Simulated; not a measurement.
# Sr2MgMoO6: a trial structure relaxed

Where does Sr2MgMoO6 go from the start given, structure listed in a database for this formula (I4/m, No. 87)?

Computed with an electronic-structure code (DFT PBE, scalar-relativistic, plane waves, PAW, unless a step's input says otherwise).

### Step 1. Starting point

Symmetry: I4/m, No. 87, tetragonal system. The conventional cell has a = 5.639 Å, b = 5.639 Å, c = 8.040 Å, α = 90.00°, β = 90.00°, γ = 90.00°. Sr (site symmetry -4) has 12 O at 2.66 to 3.02 Å in its first shell of neighbours. Around Mg (site symmetry 4/m) lie 6 O at 2.08 Å. Around Mo (site symmetry 4/m) lie 6 O at 1.94 Å. Around O (site symmetry 4) lie 1 Mo at 1.94 Å and 1 Mg at 2.08 Å and 4 Sr at 2.82 Å. 

Coordinates:

```
CELL_PARAMETERS angstrom
-2.81972 2.81972 4.01986
2.81972 -2.81972 4.01986
2.81972 2.81972 -4.01986
ATOMIC_POSITIONS crystal
Sr 0.75000 0.25000 0.50000
Sr 0.25000 0.75000 0.50000
Mg 0.50000 0.50000 0.00000
Mo 0.00000 0.00000 0.00000
O 0.75818 0.75818 0.00000
O 0.24182 0.24182 0.00000
O 0.79117 0.72617 0.51735
O 0.20883 0.27383 0.48265
O 0.72617 0.20883 0.93500
O 0.27383 0.79117 0.06500
```

### Step 2. Probe: one point at the start

The input, input.yaml:

```yaml
crystal:
  lattice:
    - [-2.819724, 2.819724, 4.019856]
    - [2.819724, -2.819724, 4.019856]
    - [2.819724, 2.819724, -4.019856]
  atoms:
    - { symbol: Sr, position: [0.75, 0.25, 0.5] }
    - { symbol: Sr, position: [0.25, 0.75, 0.5] }
    - { symbol: Mg, position: [0.5, 0.5, 0.0] }
    - { symbol: Mo, position: [0.0, 0.0, 0.0], spin: 1.0 }
    - { symbol: O, position: [0.758177, 0.758177, 0.0] }
    - { symbol: O, position: [0.241823, 0.241823, 0.0] }
    - { symbol: O, position: [0.791174, 0.726173, 0.517347] }
    - { symbol: O, position: [0.208826, 0.273827, 0.482653] }
    - { symbol: O, position: [0.726173, 0.208826, 0.934999] }
    - { symbol: O, position: [0.273827, 0.791174, 0.065001] }
basis:
  ecutwfc: 420
kpoints:
  mp_grid: { grid: [4, 4, 4] }
hamiltonian:
  xc: pbe
scf:
  occupations: { method: gaussian, width: 0.1 }
  lower_state_search: "off"
output:
  forces: true
  stress: true
  eigenvalues: true
  populations: true
magnetization:
  spin_polarized: true
```

Started as:

```bash
> dft run input.yaml --threads 1 --pin off --max-ram 2560MiB --backend cpu --events-out ev --progress --plain --runs-dir out
```

Log, shortened:

```text
[...]
SCF converged after 15 iterations
Magnetization: 0.0000 μB (40.0000 up, 40.0000 down)
Absolute magnetization: 0.0000 μB (∫|ρ↑−ρ↓|, with the PAW one-centre terms)
Spin contamination: 0.0000 ħ² per cell (⟨S²⟩ above its minimum at these occupations)
[...]
Free energy (F): -17384.434471 eV
[...]
E sigma→0 (E₀):  -17384.434471 eV
Fermi energy:    9.808234 eV
[...]
--- Forces (eV/Å), atoms counted from 1 ---
  atom   1  Sr     0.00000000     0.00000000     0.00000000
  atom   2  Sr     0.00000000     0.00000000     0.00000000
  atom   3  Mg    -0.00000000     0.00000000     0.00000000
  atom   4  Mo    -0.00000000     0.00000000    -0.00000000
[...]
  atom   8  O     -0.25394528    -0.29491693     0.00000000
[...]
--- Stress (GPa, compression-positive) ---
       -2.452074       0.000000       0.000000
       -0.000000      -2.452074       0.000000
        0.000000       0.000000      -2.434430
  P = ⅓ Tr σ = -2.4462 GPa (-24.462 kbar)
--- Band table (eV; the first three rows and the last of 28) ---
[...]
--- Löwdin populations: 10 sites ---
  site symbol       q [e]    m [muB]
     0     Sr      8.2708     0.0000
     1     Sr      8.2708     0.0000
     2     Mg      8.4364     0.0000
     3     Mo     12.5125    -0.0000
     4      O      6.9618    -0.0000
     5      O      6.9618    -0.0000
     6      O      6.9609    -0.0000
     7      O      6.9609    -0.0000
     8      O      6.9609    -0.0000
     9      O      6.9609    -0.0000
  spilling = 0.009280 (of n_electrons = 80.000000)
```

Run time: 24 s. Hardware: 1 thread of Arm Neoverse V1, shared host; peak memory 0.46 GiB.

Per atom:

| atom | Löwdin electrons |
| --- | --- |
| Sr1 | 8.27 |
| Sr2 | 8.27 |
| Mg3 | 8.44 |
| Mo4 | 12.51 |
| O5 | 6.96 |
| O6 | 6.96 |
| O7 | 6.96 |
| O8 | 6.96 |
| O9 | 6.96 |
| O10 | 6.96 |

The Löwdin counts miss 0.74 of the 80 electrons, which the atomic orbitals do not span, so they are no charges.

From the probe: pressure -2.4 GPa, largest force 0.40 eV/Å, gap on this mesh 2.10 eV. By this gap the next run takes a mesh of 8×8×8 and a smearing of 0.02 eV.

(Part 1 of 3 ends here.)
